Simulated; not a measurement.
# CH4BBrSi: single points with varied inputs, part 2 of 2

Gaussian basis; the settings change from run to run. The steps go on from the part before.

## (7) B97/6-31G

Options: high accuracy.

File in.yaml:

```yaml
crystal:
  periodic: [false, false, false]
  atoms:
    - {symbol: Br, position_ang: [-1.946326, 1.950019, -0.817232]}
    - {symbol: Si, position_ang: [-0.026084, 0.878927, -0.551390]}
    - {symbol: B, position_ang: [0.527554, 0.121930, 1.085988]}
    - {symbol: C, position_ang: [0.220263, -1.007397, 0.176567]}
    - {symbol: H, position_ang: [0.614106, 0.791449, -1.879536]}
    - {symbol: H, position_ang: [0.337254, 0.278339, 2.245378]}
    - {symbol: H, position_ang: [0.683732, -1.169201, -0.803001]}
    - {symbol: H, position_ang: [-0.318197, -1.901067, 0.487526]}
basis:
  gaussian: {orbitals: 6-31G}
hamiltonian: {xc: {name: B97}}
accuracy: high
output: {forces: true}
```

Run with:

```bash
dft run in.yaml --threads 2 --pin off --events-out ev --progress --plain --max-ram 4352MiB
```

Standard output:

```text
Functional definition: B97
  name "B97"
  cite "Becke, J. Chem. Phys. 107, 8554 (1997) doi:10.1063/1.475007"
  parameter cx = 0.1943
  parameter cx0 = 0.8094
  parameter cx1 = 0.5073
  parameter cx2 = 0.7481
  parameter css0 = 0.1737
  parameter css1 = 2.3487
  parameter css2 = -2.4868
  parameter cos0 = 0.9454
  parameter cos1 = 0.7471
  parameter cos2 = -4.5961
  exchange = spin_sum(e_x_unif_s*poly(b97_u_x, cx0, cx1, cx2)) + cx*exact_x
  correlation = spin_sum(e_c_pw_same_spin*poly(b97_u_same, css0, css1, css2))
      + integral(e_c_pw_opposite_spin*poly(b97_u_opposite, cos0, cos1, cos2))
1468 factors; integrals over basis functions are off by at most 5.6e-9 eV
mean field evaluation 1: about -79679.9080 eV, gradient 4.1e1 eV
mean field evaluation 2: about -79671.7347 eV, gradient 6.2e1 eV
mean field evaluation 4: about -79684.6101 eV, gradient 3.7e0 eV
mean field evaluation 8: about -79684.7533 eV, gradient 1.6e-1 eV
mean field evaluation 16: about -79684.7534 eV, gradient 2.3e-5 eV
mean field -79684.75338998 eV, -2928.3606748161 hartree, gradient 8.1e-8 eV, S^2 0.000000; 0 other end points of the search recorded, 0 dependent functions left out
the calculation of the forces begins
reference -79684.75339180 eV, -2928.3606748830 hartree; 32, 32 occupied and 36, 36 virtual orbitals, 1468 factors
Total energy: -79684.75339180 eV, -2928.3606748830 hartree
Atom 0 at    -1.946326     1.950019    -0.817232 Å, force    -1.448695     0.852829    -0.218939 eV/Å
Atom 1 at    -0.026084     0.878927    -0.551390 Å, force     0.730265     0.595798    -0.367066 eV/Å
Atom 2 at     0.527554     0.121930     1.085988 Å, force     0.312920    -0.116840     0.957608 eV/Å
Atom 3 at     0.220263    -1.007397     0.176567 Å, force     0.093862    -0.897879    -0.155814 eV/Å
Atom 4 at     0.614106     0.791449    -1.879536 Å, force     0.133597    -0.026738    -0.273434 eV/Å
Atom 5 at     0.337254     0.278339     2.245378 Å, force     0.039822     0.037176    -0.041370 eV/Å
Atom 6 at     0.683732    -1.169201    -0.803001 Å, force     0.243067    -0.409492     0.036413 eV/Å
Atom 7 at    -0.318197    -1.901067     0.487526 Å, force    -0.104838    -0.034853     0.062601 eV/Å
Dipole moment:     0.271646    -0.301369    -0.120775 e Å
```

Run time: 23 s. Hardware: 2 threads of Arm Neoverse N1, shared host.

Largest force 1.695 eV/Å, dipole 2.03 D.

## (8) r2SCANh/x2c-TZVPPall

This run has coordinates scaled by 1.05, a point charge of -1.00 e beside it, relativity set to none.

File in.yaml:

```yaml
crystal:
  periodic: [false, false, false]
  atoms:
    - {symbol: Br, position_ang: [-2.043643, 2.047520, -0.858094]}
    - {symbol: Si, position_ang: [-0.027389, 0.922873, -0.578960]}
    - {symbol: B, position_ang: [0.553931, 0.128026, 1.140288]}
    - {symbol: C, position_ang: [0.231276, -1.057767, 0.185395]}
    - {symbol: H, position_ang: [0.644811, 0.831022, -1.973513]}
    - {symbol: H, position_ang: [0.354117, 0.292256, 2.357647]}
    - {symbol: H, position_ang: [0.717918, -1.227661, -0.843151]}
    - {symbol: H, position_ang: [-0.334107, -1.996121, 0.511902]}
basis:
  gaussian: {orbitals: x2c-TZVPPall, point_charges: [{charge: -1.00, position_ang: [4.086, 0.937, -0.435]}]}
hamiltonian: {xc: {name: r2SCANh}, pseudopotentials: {relativity: none}}
```

Launched as before.

Standard output:

```text
Functional definition: r2SCANh
  name "r2SCANh"
  cite "Bursch, Neugebauer, Ehlert & Grimme, J. Chem. Phys. 156, 134105 (2022) doi:10.1063/5.0086040"
  cite "Furness, Kaplan, Ning, Perdew & Sun, J. Phys. Chem. Lett. 11, 8208 (2020) doi:10.1021/acs.jpclett.0c02405"
  cite "Furness, Kaplan, Ning, Perdew & Sun, J. Phys. Chem. Lett. 11, 9248 (2020) doi:10.1021/acs.jpclett.0c03077"
  parent r2scan
  parameter a = 0.1
  parameter k0 = 0.174
  parameter k1 = 0.065
  parameter a1 = 4.9479
  exchange = (1 - a)*r2scan_x(k0 = k0, k1 = k1, a1 = a1) + a*exact_x
  correlation = r2scan_c
1280 factors; their error is unknown
mean field evaluation 1: about -79256.1890 eV, gradient 5.4e1 eV
mean field evaluation 2: about -79230.2112 eV, gradient 9.8e1 eV
mean field evaluation 4: about -79263.6672 eV, gradient 9.5e0 eV
mean field evaluation 8: about -79263.9351 eV, gradient 1.5e-1 eV
mean field evaluation 16: about -79264.0281 eV, gradient 4.0e-4 eV
mean field -79264.02812272 eV, -2912.8993064219 hartree, gradient 2.8e-5 eV, S^2 0.000000; 0 other end points of the search recorded, 0 dependent functions left out
reference -79264.02813397 eV, -2912.8993068354 hartree; 32, 32 occupied and 176, 176 virtual orbitals, 1280 factors
WARN: the results are in doubt because the basis set is contracted for relativity, which is off
Total energy: -79264.02813397 eV, -2912.8993068354 hartree
In doubt: the basis set is contracted for relativity, which is off
```

Wall time 12 s (2 threads of Arm Neoverse N1, shared host).

## (9) wB97M-V/aug-cc-pVDZ

Options: atoms shaken by 0.03 Å, density fitting with def2-universal-jkfit, finite nuclei, high accuracy.

File in.yaml:

```yaml
crystal:
  periodic: [false, false, false]
  atoms:
    - {symbol: Br, position_ang: [-1.930765, 1.927339, -0.774368]}
    - {symbol: Si, position_ang: [-0.079534, 0.915164, -0.613953]}
    - {symbol: B, position_ang: [0.562788, 0.100905, 1.040084]}
    - {symbol: C, position_ang: [0.197187, -1.037181, 0.165033]}
    - {symbol: H, position_ang: [0.687402, 0.776534, -1.855695]}
    - {symbol: H, position_ang: [0.286317, 0.260532, 2.274598]}
    - {symbol: H, position_ang: [0.676873, -1.160333, -0.770097]}
    - {symbol: H, position_ang: [-0.313189, -1.904601, 0.407865]}
basis:
  gaussian: {orbitals: aug-cc-pVDZ, fitting: {mean_field: def2-universal-jkfit}, nuclear_model: gaussian}
hamiltonian: {xc: {name: wB97M-V}}
accuracy: high
output: {forces: true}
```

Same command.

Standard output:

```text
Functional definition: wB97M-V
  name "wB97M-V"
  cite "Mardirossian & Head-Gordon, J. Chem. Phys. 144, 214110 (2016) doi:10.1063/1.4952647"
  cite "Becke, J. Chem. Phys. 107, 8554 (1997) doi:10.1063/1.475007"
  cite "Vydrov & Van Voorhis, J. Chem. Phys. 133, 244103 (2010) doi:10.1063/1.3521275"
  # Of w^i u^j: cxij and so on, Table III.
  parameter omega = 0.3/bohr
  parameter cx = 0.15
  parameter cx01 = 1.007
  parameter cx10 = 0.259
  parameter css00 = 0.443
  parameter css04 = -1.437
  parameter css10 = -4.535
  parameter css20 = -3.390
  parameter css43 = 4.278
  parameter cos00 = 1.000
  parameter cos10 = 1.358
  parameter cos20 = 2.924
  parameter cos21 = -8.812
  parameter cos60 = -1.390
  parameter cos61 = 9.142
  parameter b = 6.0
  parameter c = 0.01
  gx(w, u) = 1 - cx + cx01*u + cx10*w
  gss(w, u) = css00 + css04*u^4 + css10*w + css20*w^2 + css43*w^4*u^3
  gos(w, u) = cos00 + cos10*w + (cos20 + cos21*u)*w^2 + (cos60 + cos61*u)*w^6
  exchange = spin_sum(e_x_unif_sr(omega)*gx(b97_w, b97_u_x)) + cx*exact_x_sr(omega) + exact_x_lr(omega)
  correlation = spin_sum(e_c_pw_mod_same_spin*gss(b97_w, b97_u_same))
      + integral(e_c_pw_mod_opposite_spin*gos(b97_w_opposite, b97_u_opposite)) + vv10(b, c)
616 factors; integrals over basis functions are off by at most 3.1e-1 eV
616 factors; integrals over basis functions are off by at most 9.0e-4 eV
mean field evaluation 1: about -79688.4440 eV, gradient 4.9e1 eV
mean field evaluation 2: about -79688.8012 eV, gradient 4.6e1 eV
mean field evaluation 4: about -79694.9303 eV, gradient 1.1e0 eV
mean field evaluation 8: about -79694.9401 eV, gradient 4.0e-2 eV
mean field evaluation 16: about -79694.9401 eV, gradient 4.3e-5 eV
mean field -79694.94010107 eV, -2928.7350295438 hartree, gradient 7.1e-8 eV, S^2 0.000000; 0 other end points of the search recorded, 0 dependent functions left out
the calculation of the forces begins
reference -79694.94011395 eV, -2928.7350300173 hartree; 32, 32 occupied and 113, 113 virtual orbitals, 616 factors
Total energy: -79694.94011395 eV, -2928.7350300173 hartree
Atom 0 at    -1.930765     1.927339    -0.774368 Å, force    -1.776764     1.000897    -0.331362 eV/Å
Atom 1 at    -0.079534     0.915164    -0.613953 Å, force     2.367232    -1.631053     1.528757 eV/Å
Atom 2 at     0.562788     0.100905     1.040084 Å, force    -1.173265     0.505210     1.368606 eV/Å
Atom 3 at     0.197187    -1.037181     0.165033 Å, force     0.747131     2.263578     0.183352 eV/Å
Atom 4 at     0.687402     0.776534    -1.855695 Å, force    -0.183148     0.085105    -0.460000 eV/Å
Atom 5 at     0.286317     0.260532     2.274598 Å, force     0.526766    -0.106472    -1.580136 eV/Å
Atom 6 at     0.676873    -1.160333    -0.770097 Å, force     0.744581    -0.256258    -1.513832 eV/Å
Atom 7 at    -0.313189    -1.904601     0.407865 Å, force    -1.252532    -1.861007     0.804615 eV/Å
Dipole moment:     0.007505    -0.057092    -0.254297 e Å
```

Wall time 2.2 min (2 threads of Arm Neoverse N1, shared host); peak memory 0.72 GiB.

Largest force 3.256 eV/Å, dipole 1.25 D.

## (10) PBE-QIDH/def2-mTZVPP

Options: coordinates scaled by 1.25, a grid of angular degree 11, finite nuclei, the search for lower states set to light.

File in.yaml:

```yaml
crystal:
  periodic: [false, false, false]
  atoms:
    - {symbol: Br, position_ang: [-2.432908, 2.437523, -1.021540]}
    - {symbol: Si, position_ang: [-0.032606, 1.098658, -0.689238]}
    - {symbol: B, position_ang: [0.659442, 0.152412, 1.357485]}
    - {symbol: C, position_ang: [0.275329, -1.259246, 0.220708]}
    - {symbol: H, position_ang: [0.767632, 0.989312, -2.349420]}
    - {symbol: H, position_ang: [0.421568, 0.347924, 2.806723]}
    - {symbol: H, position_ang: [0.854664, -1.461501, -1.003751]}
    - {symbol: H, position_ang: [-0.397746, -2.376334, 0.609408]}
basis:
  gaussian: {orbitals: def2-mTZVPP, final_grid: {core_spheres: 5, valence_spheres: 4, degree: 11}, nuclear_model: gaussian}
hamiltonian: {xc: {name: PBE-QIDH}}
scf: {lower_state_search: light}
output: {forces: true}
```

Launched as before.

Standard output:

```text
Functional definition: PBE-QIDH
  name "PBE-QIDH"
  cite "Brémond, Sancho-García, Pérez-Jiménez & Adamo, J. Chem. Phys. 141, 031101 (2014) doi:10.1063/1.4890314"
  cite "Perdew, Burke & Ernzerhof, Phys. Rev. Lett. 77, 3865 (1996) doi:10.1103/PhysRevLett.77.3865"
  parameter a = 3^(-1/3)
  parameter c = 1/3
  exchange = (1 - a)*pbe_x + a*exact_x
  correlation = (1 - c)*pbe_c + c*(mp2_os + mp2_ss)
1114 factors; integrals over basis functions are off by at most 1.5e-3 eV
mean field evaluation 1: about -79659.8413 eV, gradient 2.8e1 eV
mean field evaluation 2: about -79659.8506 eV, gradient 2.8e1 eV
mean field evaluation 4: about -79662.6351 eV, gradient 3.3e0 eV
mean field evaluation 8: about -79662.7022 eV, gradient 5.3e-1 eV
mean field evaluation 16: about -79662.7051 eV, gradient 1.7e-3 eV
mean field -79662.70506474 eV, -2927.5504138084 hartree, gradient 7.7e-6 eV, S^2 0.000000; 0 other end points of the search recorded, 0 dependent functions left out; unrestricted orbitals would lower it
16 core orbitals not correlated: weight in the atoms' cores, before any rotation towards them, 1.000 or more for the frozen orbitals, at most 0.000 for the correlated occupied ones
reference -79662.70507785 eV, -2927.5504142903 hartree; 16, 16 occupied and 89, 89 virtual orbitals, 1114 factors
second order -18.33375582 eV of doubles, -0.00000000 eV of singles
the calculation of the forces begins
Total energy: -79668.81632979 eV, -2927.7749986566 hartree
Atom 0 at    -2.432908     2.437523    -1.021540 Å, force     2.493495    -1.345109     0.296538 eV/Å
Atom 1 at    -0.032606     1.098658    -0.689238 Å, force    -0.114541    -1.229144    -0.069357 eV/Å
Atom 2 at     0.659442     0.152412     1.357485 Å, force    -2.228743    -2.483111    -1.770519 eV/Å
Atom 3 at     0.275329    -1.259246     0.220708 Å, force     0.251423     0.467903    -0.362082 eV/Å
Atom 4 at     0.767632     0.989312    -2.349420 Å, force    -1.486238     0.185241     2.837349 eV/Å
Atom 5 at     0.421568     0.347924     2.806723 Å, force     0.495785    -0.378336    -3.963401 eV/Å
Atom 6 at     0.854664    -1.461501    -1.003751 Å, force    -1.827640     0.832252     4.341367 eV/Å
Atom 7 at    -0.397746    -2.376334     0.609408 Å, force     2.416459     3.950303    -1.309896 eV/Å
Dipole moment:     0.599004    -0.448573     0.094952 e Å
```

Run time: 8.5 s. Hardware: 2 threads of Arm Neoverse N1, shared host.

Largest force 4.812 eV/Å, dipole 3.62 D.

## (11) All runs side by side

```
               level  charge  multiplicity              geometry  functions  energy (eV)     time
    B97/ANO-RCC-VTZP       0             1               relaxed        193   -80589.232     24 s
   B3LYP5/def2-TZVPP      -1             2                scaled        208   -79695.068     19 s
   r2SCAN50/def2-SVP       0             1                shaken         98   -79686.685      6 s
 r2SCANh/aug-pcseg-2       0             3               relaxed        293   -79698.419     58 s
    MP2/x2c-TZVPPall       0             1               relaxed        208   -80533.713     21 s
           B97/6-31G       0             1               relaxed         68   -79684.753     23 s
r2SCANh/x2c-TZVPPall       0             1  scaled, point charge        208   -79264.028     12 s
 wB97M-V/aug-cc-pVDZ       0             1                shaken        145   -79694.940  2.2 min
PBE-QIDH/def2-mTZVPP       0             1                scaled        121   -79668.816    8.5 s
```

## (12) What came out

The summary covers parts 1 to 2.

| quantity | value |
| --- | --- |
| runs | 9 |
| quickest | r2SCAN50/def2-SVP, 6 s |
| slowest | wB97M-V/aug-cc-pVDZ, 2.2 min |
| spread of total energies, same state and geometry | 904.5 eV |
| dipole, same state and geometry | 1.30 to 2.03 D |

**Reading.** wB97M-V/aug-cc-pVDZ took 22 times as long as r2SCAN50/def2-SVP. The jobs differ in tasks and options as well as level. The totals spread over 904 eV; they can't be compared across methods or bases. Some of these runs are scalar-relativistic and others not, which shifts the totals of all-electron atoms past neon by eV; core potentials, where a basis has them, take the core out of the total altogether. At the PBE0-D4/def2-TZVP geometry and in the same state, runs without warnings or point charges leave forces up to 1.70 eV/Å (B97/6-31G), against 4.8 eV/Å where the atoms were moved.
